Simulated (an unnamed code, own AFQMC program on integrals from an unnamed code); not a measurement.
# AlGaH₂ (triplet): AFQMC on the coupled-cluster ladder at scale of all distances = 1.489, cc-pVDZ

Aim: compute AlGaH₂ (triplet) with auxiliary-field quantum Monte Carlo on the same integrals as coupled cluster, and set the energies side by side.

Computed with the unnamed code, Gaussian basis, and an in-house AFQMC program on its integrals; all values are calculated. Level: cc-pVDZ, frozen cores.

Plan: PBE (unrestricted); r2SCAN (unrestricted); PBE0 (unrestricted); B3LYP (unrestricted); wB97M-V (unrestricted); B2PLYP (unrestricted); CCSD(T) on ROHF; CCSDT(Q) on ROHF; Phaseless AFQMC, CISD trial on ROHF; Phaseless AFQMC, single-determinant trial on ROHF; CCSD(T) on UHF; CCSDT(Q) on UHF; Phaseless AFQMC, CISD trial on UHF; Phaseless AFQMC, single-determinant trial on UHF.

2 further runs of the same task are left out: 2 that didn't finish.

## (1) The geometry

The geometry derives from a PBE0/def2-TZVP stationary point (not a proven minimum). All distances are scaled together. No spin-orbit coupling is included. The filled d shell of Ga may be among the frozen orbitals whatever the setting's name suggests; the logs give the count.

4 atoms, charge 0, spin multiplicity 3.

Atoms are counted from 1 here; the program's logs count them from 0.

No contacts short enough for the rule that draws bonds.

## (2) PBE (unrestricted)

Contents of in.yaml:

```yaml
crystal:
  periodic: [false, false, false]
  atoms:
    - {symbol: Al, position_ang: [0.000000, 0.000000, 2.708487]}
    - {symbol: Ga, position_ang: [0.000000, 0.000000, -0.989896]}
    - {symbol: H, position_ang: [0.000000, 2.095401, -2.014328]}
    - {symbol: H, position_ang: [0.000000, -2.095401, -2.014328]}
basis:
  gaussian: {orbitals: cc-pVDZ}
magnetization: {spin_polarized: true, initial_magnetization: 2}
hamiltonian: {xc: {name: PBE}}
output: {orbitals: {seedname: orbitals}}
```

Launch:

```sh
$ dft run in.yaml --threads 1 --pin off --events-out ev --progress --plain --max-ram 1382MiB
```

The log of the run:

```text
Functional definition: PBE
  name "PBE"
  cite "Perdew, Burke & Ernzerhof, Phys. Rev. Lett. 77, 3865 (1996) doi:10.1103/PhysRevLett.77.3865"
  parent pbe
  parameter kappa = 0.804
  parameter beta = 0.06672455060314922
  exchange = pbe_x(kappa = kappa, mu = beta*pi^2/3)
  correlation = pbe_c(beta = beta)
590 factors; integrals over basis functions are off by at most 9.1e-4 eV
mean field evaluation 1: about -58987.3792 eV, gradient 1.1e1 eV
mean field evaluation 2: about -58943.8400 eV, gradient 3.7e1 eV
mean field evaluation 4: about -58988.4356 eV, gradient 6.4e0 eV
mean field evaluation 8: about -58989.2746 eV, gradient 2.6e-1 eV
mean field evaluation 16: about -58989.2763 eV, gradient 3.3e-4 eV
mean field evaluation 32: about -58989.1233 eV, gradient 2.1e-5 eV
mean field evaluation 64: about -58989.2269 eV, gradient 7.5e-1 eV
mean field evaluation 96: about -58989.1217 eV, gradient 3.2e-1 eV
mean field evaluation 128: about -58989.2687 eV, gradient 5.1e-1 eV
mean field -58989.27634929 eV, -2167.8159214689 hartree, gradient 1.6e-6 eV, S^2 2.019639; 15 other end points of the search recorded, 0 dependent functions left out
reference -58989.27639097 eV, -2167.8159230006 hartree; 24, 22 occupied and 31, 33 virtual orbitals, 590 factors
Total energy: -58989.27639097 eV, -2167.8159230006 hartree
```

Run time: 24 s. Hardware: 1 thread of Arm Neoverse N1, shared host.

From the report: ⟨S²⟩ of the determinant 2.020 (pure triplet: 2.00).

## (3) r2SCAN (unrestricted)

Changes to in.yaml since step 2:

```diff
@@ -10,3 +10,2 @@
 magnetization: {spin_polarized: true, initial_magnetization: 2}
-hamiltonian: {xc: {name: PBE}}
-output: {orbitals: {seedname: orbitals}}
+hamiltonian: {xc: {name: r2SCAN}}
```

Launched as before.

The log of the run, cut to the lines that bear on the results:

```text
Functional definition: r2SCAN
  name "r2SCAN"
  cite "Furness, Kaplan, Ning, Perdew & Sun, J. Phys. Chem. Lett. 11, 8208 (2020) doi:10.1021/acs.jpclett.0c02405"
  cite "Furness, Kaplan, Ning, Perdew & Sun, J. Phys. Chem. Lett. 11, 9248 (2020) doi:10.1021/acs.jpclett.0c03077"
  parent r2scan
[...]
590 factors; integrals over basis functions are off by at most 9.1e-4 eV
[...]
mean field -58999.51468052 eV, -2168.1921732019 hartree, gradient 5.8e-6 eV, S^2 2.072295; 15 other end points of the search recorded, 0 dependent functions left out
reference -58999.51469666 eV, -2168.1921737950 hartree; 24, 22 occupied and 31, 33 virtual orbitals, 590 factors
Total energy: -58999.51469666 eV, -2168.1921737950 hartree
```

It took 65 s on 1 thread of Arm Neoverse N1, shared host.

From the report: ⟨S²⟩ of the determinant 2.072 (pure triplet: 2.00).

## (4) PBE0 (unrestricted)

Changes to in.yaml since step 3:

```diff
@@ -10,2 +10,3 @@
 magnetization: {spin_polarized: true, initial_magnetization: 2}
-hamiltonian: {xc: {name: r2SCAN}}
+hamiltonian: {xc: {name: PBE0}}
+output: {orbitals: {seedname: orbitals}}
```

Same command.

The log of the run, cut to the lines that bear on the results:

```text
Functional definition: PBE0
  name "PBE0"
  cite "Adamo & Barone, J. Chem. Phys. 110, 6158 (1999) doi:10.1063/1.478522"
  cite "Perdew, Burke & Ernzerhof, Phys. Rev. Lett. 77, 3865 (1996) doi:10.1103/PhysRevLett.77.3865"
  parent pbe
[...]
590 factors; integrals over basis functions are off by at most 9.1e-4 eV
[...]
mean field -58990.68608738 eV, -2167.8677283880 hartree, gradient 2.1e-6 eV, S^2 2.057119; 7 other end points of the search recorded, 0 dependent functions left out
reference -58990.68611845 eV, -2167.8677295298 hartree; 24, 22 occupied and 31, 33 virtual orbitals, 590 factors
Total energy: -58990.68611845 eV, -2167.8677295298 hartree
```

Run time: 21 s. Hardware: 1 thread of Arm Neoverse N1, shared host.

From the report: ⟨S²⟩ of the determinant 2.057 (pure triplet: 2.00).

## (5) B3LYP (unrestricted)

Changes to in.yaml since step 4:

```diff
@@ -10,3 +10,2 @@
 magnetization: {spin_polarized: true, initial_magnetization: 2}
-hamiltonian: {xc: {name: PBE0}}
-output: {orbitals: {seedname: orbitals}}
+hamiltonian: {xc: {name: B3LYP}}
```

Launched as before.

The log of the run, cut to the lines that bear on the results:

```text
Functional definition: B3LYP
  name "B3LYP"
  cite "Stephens, Devlin, Chabalowski & Frisch, J. Phys. Chem. 98, 11623 (1994) doi:10.1021/j100096a001"
  cite "Becke, Phys. Rev. A 38, 3098 (1988) doi:10.1103/PhysRevA.38.3098"
  cite "Lee, Yang & Parr, Phys. Rev. B 37, 785 (1988) doi:10.1103/PhysRevB.37.785"
  cite "Vosko, Wilk & Nusair, Can. J. Phys. 58, 1200 (1980) doi:10.1139/p80-159"
[...]
590 factors; integrals over basis functions are off by at most 9.1e-4 eV
[...]
mean field -59003.08360921 eV, -2168.3233289118 hartree, gradient 5.4e-6 eV, S^2 2.045127; 11 other end points of the search recorded, 0 dependent functions left out
reference -59003.08385995 eV, -2168.3233381264 hartree; 24, 22 occupied and 31, 33 virtual orbitals, 590 factors
Total energy: -59003.08385995 eV, -2168.3233381264 hartree
```

It took 31 s on 1 thread of Arm Neoverse N1, shared host.

From the report: ⟨S²⟩ of the determinant 2.045 (pure triplet: 2.00).

## (6) wB97M-V (unrestricted)

Changes to in.yaml since step 5:

```diff
@@ -10,2 +10,3 @@
 magnetization: {spin_polarized: true, initial_magnetization: 2}
-hamiltonian: {xc: {name: B3LYP}}
+hamiltonian: {xc: {name: wB97M-V}}
+output: {orbitals: {seedname: orbitals}}
```

Launched as before.

The log of the run, cut to the lines that bear on the results:

```text
Functional definition: wB97M-V
  name "wB97M-V"
  cite "Mardirossian & Head-Gordon, J. Chem. Phys. 144, 214110 (2016) doi:10.1063/1.4952647"
  cite "Becke, J. Chem. Phys. 107, 8554 (1997) doi:10.1063/1.475007"
  cite "Vydrov & Van Voorhis, J. Chem. Phys. 133, 244103 (2010) doi:10.1063/1.3521275"
  # Of w^i u^j: cxij and so on, Table III.
[...]
  gx(w, u) = 1 - cx + cx01*u + cx10*w
  gss(w, u) = css00 + css04*u^4 + css10*w + css20*w^2 + css43*w^4*u^3
  gos(w, u) = cos00 + cos10*w + (cos20 + cos21*u)*w^2 + (cos60 + cos61*u)*w^6
[...]
      + integral(e_c_pw_mod_opposite_spin*gos(b97_w_opposite, b97_u_opposite)) + vv10(b, c)
590 factors; integrals over basis functions are off by at most 9.1e-4 eV
188 factors; integrals over basis functions are off by at most 1.6e-5 eV
[...]
mean field -58997.06202523 eV, -2168.1020397822 hartree, gradient 5.6e-6 eV, S^2 2.064361; 4 other end points of the search recorded, 0 dependent functions left out
reference -58997.06206940 eV, -2168.1020414055 hartree; 24, 22 occupied and 31, 33 virtual orbitals, 590 factors
Total energy: -58997.06206940 eV, -2168.1020414055 hartree
```

Wall time 66 s (1 thread of Arm Neoverse N1, shared host); peak memory 0.27 GiB.

From the report: ⟨S²⟩ of the determinant 2.064 (pure triplet: 2.00).

## (7) B2PLYP (unrestricted)

Changes to in.yaml since step 6:

```diff
@@ -10,3 +10,3 @@
 magnetization: {spin_polarized: true, initial_magnetization: 2}
-hamiltonian: {xc: {name: wB97M-V}}
-output: {orbitals: {seedname: orbitals}}
+hamiltonian: {xc: {name: B2PLYP}}
+correlation: {electrons: outside_noble_gas}
```

The command is unchanged.

The log of the run, cut to the lines that bear on the results:

```text
Functional definition: B2PLYP
  name "B2PLYP"
  cite "Grimme, J. Chem. Phys. 124, 034108 (2006) doi:10.1063/1.2148954"
  cite "Becke, Phys. Rev. A 38, 3098 (1988) doi:10.1103/PhysRevA.38.3098"
  cite "Lee, Yang & Parr, Phys. Rev. B 37, 785 (1988) doi:10.1103/PhysRevB.37.785"
[...]
590 factors; integrals over basis functions are off by at most 9.1e-4 eV
[...]
mean field -58985.16747846 eV, -2167.6649232510 hartree, gradient 2.0e-6 eV, S^2 2.125168; 7 other end points of the search recorded, 0 dependent functions left out
19 core orbitals not correlated: weight in the atoms' cores, before any rotation towards them, 1.000 or more for the frozen orbitals, at most 0.000 for the correlated occupied ones
reference -58985.16763677 eV, -2167.6649290689 hartree; 5, 3 occupied and 31, 33 virtual orbitals, 590 factors
second order -3.25580925 eV of doubles, -0.00000000 eV of singles
Total energy: -58986.04670527 eV, -2167.6972342403 hartree
```

Wall time 21 s (1 thread of Arm Neoverse N1, shared host).

From the report: ⟨S²⟩ of the determinant 2.125 (pure triplet: 2.00).

## (8) CCSD(T) on ROHF

Changes to in.yaml since step 7:

```diff
@@ -9,4 +9,3 @@
   gaussian: {orbitals: cc-pVDZ}
-magnetization: {spin_polarized: true, initial_magnetization: 2}
-hamiltonian: {xc: {name: B2PLYP}}
-correlation: {electrons: outside_noble_gas}
+magnetization: {spin_polarized: false, initial_magnetization: 2}
+correlation: {method: ccsd_t, electrons: outside_noble_gas, hamiltonian_folder: ham}
```

Same command.

The log of the run, cut to the lines that bear on the results:

```text
Functional definition: HF
  name "HF"
  cite "Fock, Z. Phys. 61, 126 (1930) doi:10.1007/BF01340294"
  parent pbe
[...]
590 factors; integrals over basis functions are off by at most 9.1e-4 eV
[...]
mean field -58942.34144807 eV, -2166.0910956627 hartree, gradient 2.2e-10 eV, S^2 2.000000; 32 other end points of the search recorded, 0 dependent functions left out
[...]
determinant -58942.34144807 eV, -2166.0910956627 hartree, with singles and doubles -58946.34133267 eV, -2166.2380887104 hartree
determinant -58942.33731405 eV, -2166.0909437401 hartree, with singles and doubles -58946.23944933 eV, -2166.2343445667 hartree
determinant -58942.19356354 eV, -2166.0856610065 hartree, with singles and doubles -58946.20225784 eV, -2166.2329778048 hartree
determinant -58942.13146003 eV, -2166.0833787443 hartree, with singles and doubles -58946.40390208 eV, -2166.2403880940 hartree
[...]
determinant -58942.19356354 eV, -2166.0856610065 hartree, with singles and doubles -58946.21893105 eV, -2166.2335905337 hartree
determinant -58942.13146003 eV, -2166.0833787443 hartree, with singles and doubles -58946.40252286 eV, -2166.2403374084 hartree
determinant -58942.05966071 eV, -2166.0807401683 hartree, with singles and doubles -58946.32815760 eV, -2166.2376045356 hartree
determinant -58941.96178853 eV, -2166.0771434318 hartree, with singles and doubles -58946.22960749 eV, -2166.2339828858 hartree
[...]
19 core orbitals not correlated: weight in the atoms' cores, before any rotation towards them, 1.000 or more for the frozen orbitals, at most 0.000 for the correlated occupied ones
reference -58942.13146003 eV, -2166.0833787443 hartree; 5, 3 occupied and 31, 33 virtual orbitals, 590 factors
second order -2.81026548 eV of doubles, -0.20363974 eV of singles
cycle   1  -4.27106450 eV  change   -1.7e-6 eV  update   2.9e-6
perturbative correction -0.14580316 eV, -0.0053581675 hartree
Total energy: -58946.54832769 eV, -2166.2456956369 hartree
```

Wall time 64 s (1 thread of Arm Neoverse N1, shared host).

From the report: correlation -4.4169 eV; T1 0.048; largest double amplitude 0.11.

This run also writes the integrals to the folder ham.

## (9) CCSDT(Q) on ROHF

Changes to in.yaml since step 8:

```diff
@@ -10,2 +10,2 @@
 magnetization: {spin_polarized: false, initial_magnetization: 2}
-correlation: {method: ccsd_t, electrons: outside_noble_gas, hamiltonian_folder: ham}
+correlation: {method: ccsdt_q, electrons: outside_noble_gas}
```

Same command.

The log of the run, cut to the lines that bear on the results:

```text
Functional definition: HF
  name "HF"
  cite "Fock, Z. Phys. 61, 126 (1930) doi:10.1007/BF01340294"
  parent pbe
[...]
1049 factors; integrals over basis functions are off by at most 2.3e-7 eV
[...]
mean field -58942.34147494 eV, -2166.0910966499 hartree, gradient 1.3e-10 eV, S^2 2.000000; 34 other end points of the search recorded, 0 dependent functions left out
[...]
determinant -58942.34147494 eV, -2166.0910966499 hartree, with singles and doubles -58946.34136724 eV, -2166.2380899807 hartree
determinant -58942.33733958 eV, -2166.0909446785 hartree, with singles and doubles -58946.23948588 eV, -2166.2343459101 hartree
determinant -58942.19359052 eV, -2166.0856619978 hartree, with singles and doubles -58946.20229054 eV, -2166.2329790064 hartree
determinant -58942.13148291 eV, -2166.0833795854 hartree, with singles and doubles -58946.40394241 eV, -2166.2403895759 hartree
[...]
determinant -58942.13148291 eV, -2166.0833795854 hartree, with singles and doubles -58946.40256384 eV, -2166.2403389144 hartree
determinant -58942.05968432 eV, -2166.0807410358 hartree, with singles and doubles -58946.32819943 eV, -2166.2376060727 hartree
determinant -58941.96181229 eV, -2166.0771443052 hartree, with singles and doubles -58946.22964986 eV, -2166.2339844429 hartree
19 core orbitals not correlated: weight in the atoms' cores, before any rotation towards them, 1.000 or more for the frozen orbitals, at most 0.000 for the correlated occupied ones
reference -58942.13148291 eV, -2166.0833795854 hartree; 5, 3 occupied and 31, 33 virtual orbitals, 1049 factors
second order -2.81032343 eV of doubles, -0.20364031 eV of singles
cycle   1  -3.77966333 eV  change   -7.5e-1 eV  update   1.1e-1
[...]
cycle  23  -4.47899219 eV  change    8.4e-7 eV  update   7.4e-7
perturbative correction -0.00693901 eV, -0.0002550038 hartree
Total energy: -58946.61741411 eV, -2166.2482345161 hartree
```

Run time: 2.1 min. Hardware: 1 thread of Arm Neoverse N1, shared host.

From the report: correlation -4.4859 eV; T1 0.049; largest double amplitude 0.12.

## (10) Phaseless AFQMC, CISD trial on ROHF

It reads the integrals that the CCSD(T) run on this determinant wrote.

Launch:

```sh
$ afqmc ham --method phaseless --trial cisd --walkers 60 --populations 1 --least-time 40 --time-step 0.005 --steps-per-block 50 --equilibration-blocks 40 --max-blocks 300 --target-error 0.00068 --factor-cut 1e-05 --start spin_pure --seed 2300 --release-times 0.24,0.51,0.99,1.62,2.4 --release-step 0.03 --release-every 4 --taylor-order 6
```

The log of the run:

```text
orbitals 36  electrons 5 3  factors 247 of 590
reference energy -2166.08337874 Eh
CCSD correlation -0.15695877 Eh in 16 cycles, weight of the determinant in the CISD state 0.8032
energy of the start -2166.240337 Eh
 block  time / (1/Eh)  mean weight  energy / Eh
     1     0.250  0.9994  -2166.237941
     2     0.500  1.0007  -2166.237350
     3     0.750  0.9997  -2166.237906
     4     1.000  0.9995  -2166.237826
     5     1.250  1.0000  -2166.239044
     6     1.500  0.9995  -2166.239277
     7     1.750  0.9999  -2166.240652
     8     2.000  0.9999  -2166.240305
     9     2.250  0.9990  -2166.241808
    10     2.500  1.0004  -2166.241985
    11     2.750  0.9997  -2166.242538
    16     4.000  0.9985  -2166.239089
    21     5.250  1.0002  -2166.241684
    26     6.500  0.9996  -2166.245422
    31     7.750  0.9999  -2166.240309
    36     9.000  1.0001  -2166.246251
    41    10.250  1.0002  -2166.251421
    46    11.500  0.9990  -2166.241590
    51    12.750  0.9999  -2166.243125
    56    14.000  1.0020  -2166.244002
    61    15.250  0.9994  -2166.246231
    66    16.500  1.0012  -2166.244434
    71    17.750  1.0002  -2166.242025
    76    19.000  0.9999  -2166.250454
    81    20.250  0.9996  -2166.245261
    86    21.500  1.0009  -2166.241970
    91    22.750  1.0001  -2166.249304
    96    24.000  1.0015  -2166.248827
   101    25.250  0.9994  -2166.246718
   106    26.500  1.0006  -2166.244478
   111    27.750  1.0005  -2166.246798
   116    29.000  0.9988  -2166.242907
   121    30.250  1.0008  -2166.244737
   126    31.500  1.0008  -2166.252621
   131    32.750  0.9997  -2166.246506
   136    34.000  1.0007  -2166.247451
   141    35.250  0.9995  -2166.248358
   146    36.500  0.9990  -2166.242216
   151    37.750  0.9994  -2166.242831
   156    39.000  1.0011  -2166.251604
   161    40.250  0.9999  -2166.245020
   166    41.500  1.0004  -2166.244010
   171    42.750  0.9985  -2166.243970
   176    44.000  0.9999  -2166.243291
   181    45.250  1.0008  -2166.242681
   186    46.500  0.9996  -2166.244582
   191    47.750  0.9992  -2166.241214
   196    49.000  1.0012  -2166.249204
blocks merged  error / Eh  count
     1  0.000259  160
     2  0.000331  80
     4  0.000397  40
     8  0.000445  20
    16  0.000379  10
released: time / (1/Eh)  energy / Eh  error  mean overlap
  0.24  -2166.245843  0.000438  1.0052
  0.51  -2166.245992  0.000516  1.0077
  0.99  -2166.246131  0.000485  1.0175
  1.62  -2166.246227  0.000554  1.0143
  2.40  -2166.247095  0.000758  1.0250
energy -2166.245543 +/- 0.000445 Eh
```

Energy -58946.5442 ± 0.0121 eV. Caveats: constraint bias not in the error.

## (11) Phaseless AFQMC, single-determinant trial on ROHF

It reads the integrals that the CCSD(T) run on this determinant wrote.

Launch:

```sh
$ afqmc ham --method phaseless --trial hf --walkers 120 --populations 1 --least-time 40 --time-step 0.005 --steps-per-block 20 --equilibration-blocks 160 --max-blocks 600 --target-error 0.00204 --factor-cut 1e-05 --start spin_pure --seed 4859 --taylor-order 6
```

The log of the run:

```text
orbitals 36  electrons 5 3  factors 247 of 590
reference energy -2166.08337874 Eh
CCSD correlation -0.15695877 Eh in 16 cycles, weight of the determinant in the CISD state 0.8032
energy of the start -2166.083381 Eh
 block  time / (1/Eh)  mean weight  energy / Eh
     1     0.100  1.0000  -2166.098670
     2     0.200  0.9995  -2166.110743
     3     0.300  1.0005  -2166.122552
     4     0.400  0.9999  -2166.133628
     5     0.500  1.0015  -2166.139734
     6     0.600  0.9998  -2166.148571
     7     0.700  1.0000  -2166.155680
     8     0.800  1.0004  -2166.161175
     9     0.900  1.0013  -2166.167392
    10     1.000  1.0004  -2166.173918
    15     1.500  0.9994  -2166.192724
    29     2.900  1.0001  -2166.222415
    43     4.300  1.0005  -2166.228236
    57     5.700  1.0009  -2166.238756
    71     7.100  1.0011  -2166.230152
    85     8.500  1.0001  -2166.236263
    99     9.900  1.0006  -2166.237667
   113    11.300  1.0000  -2166.251377
   127    12.700  0.9988  -2166.236613
   141    14.100  1.0004  -2166.240056
   155    15.500  1.0003  -2166.220076
   169    16.900  0.9992  -2166.221667
   183    18.300  0.9989  -2166.218878
   197    19.700  0.9998  -2166.234447
   211    21.100  1.0010  -2166.236249
   225    22.500  1.0013  -2166.253648
   239    23.900  1.0007  -2166.227609
   253    25.300  1.0003  -2166.240401
   267    26.700  0.9996  -2166.232735
   281    28.100  1.0000  -2166.230066
   295    29.500  1.0002  -2166.217029
   309    30.900  1.0003  -2166.231467
   323    32.300  0.9983  -2166.217945
   337    33.700  1.0000  -2166.244178
   351    35.100  1.0013  -2166.228900
   365    36.500  1.0005  -2166.235475
   379    37.900  0.9997  -2166.245240
   393    39.300  1.0010  -2166.226753
   407    40.700  1.0011  -2166.228068
   421    42.100  0.9996  -2166.240067
   435    43.500  0.9999  -2166.250086
   449    44.900  1.0006  -2166.234859
   463    46.300  1.0000  -2166.219735
   477    47.700  1.0000  -2166.247597
   491    49.100  1.0015  -2166.246549
   505    50.500  0.9984  -2166.241002
   519    51.900  1.0005  -2166.243600
   533    53.300  0.9994  -2166.236363
   547    54.700  0.9996  -2166.214095
blocks merged  error / Eh  count
     1  0.000540  400
     2  0.000719  200
     4  0.000955  100
     8  0.001229  50
    16  0.001492  25
    32  0.001672  12
energy -2166.234893 +/- 0.001492 Eh
```

Energy -58946.2544 ± 0.0406 eV. Caveats: constraint bias not in the error.

(Part 1 of 2 ends here.)
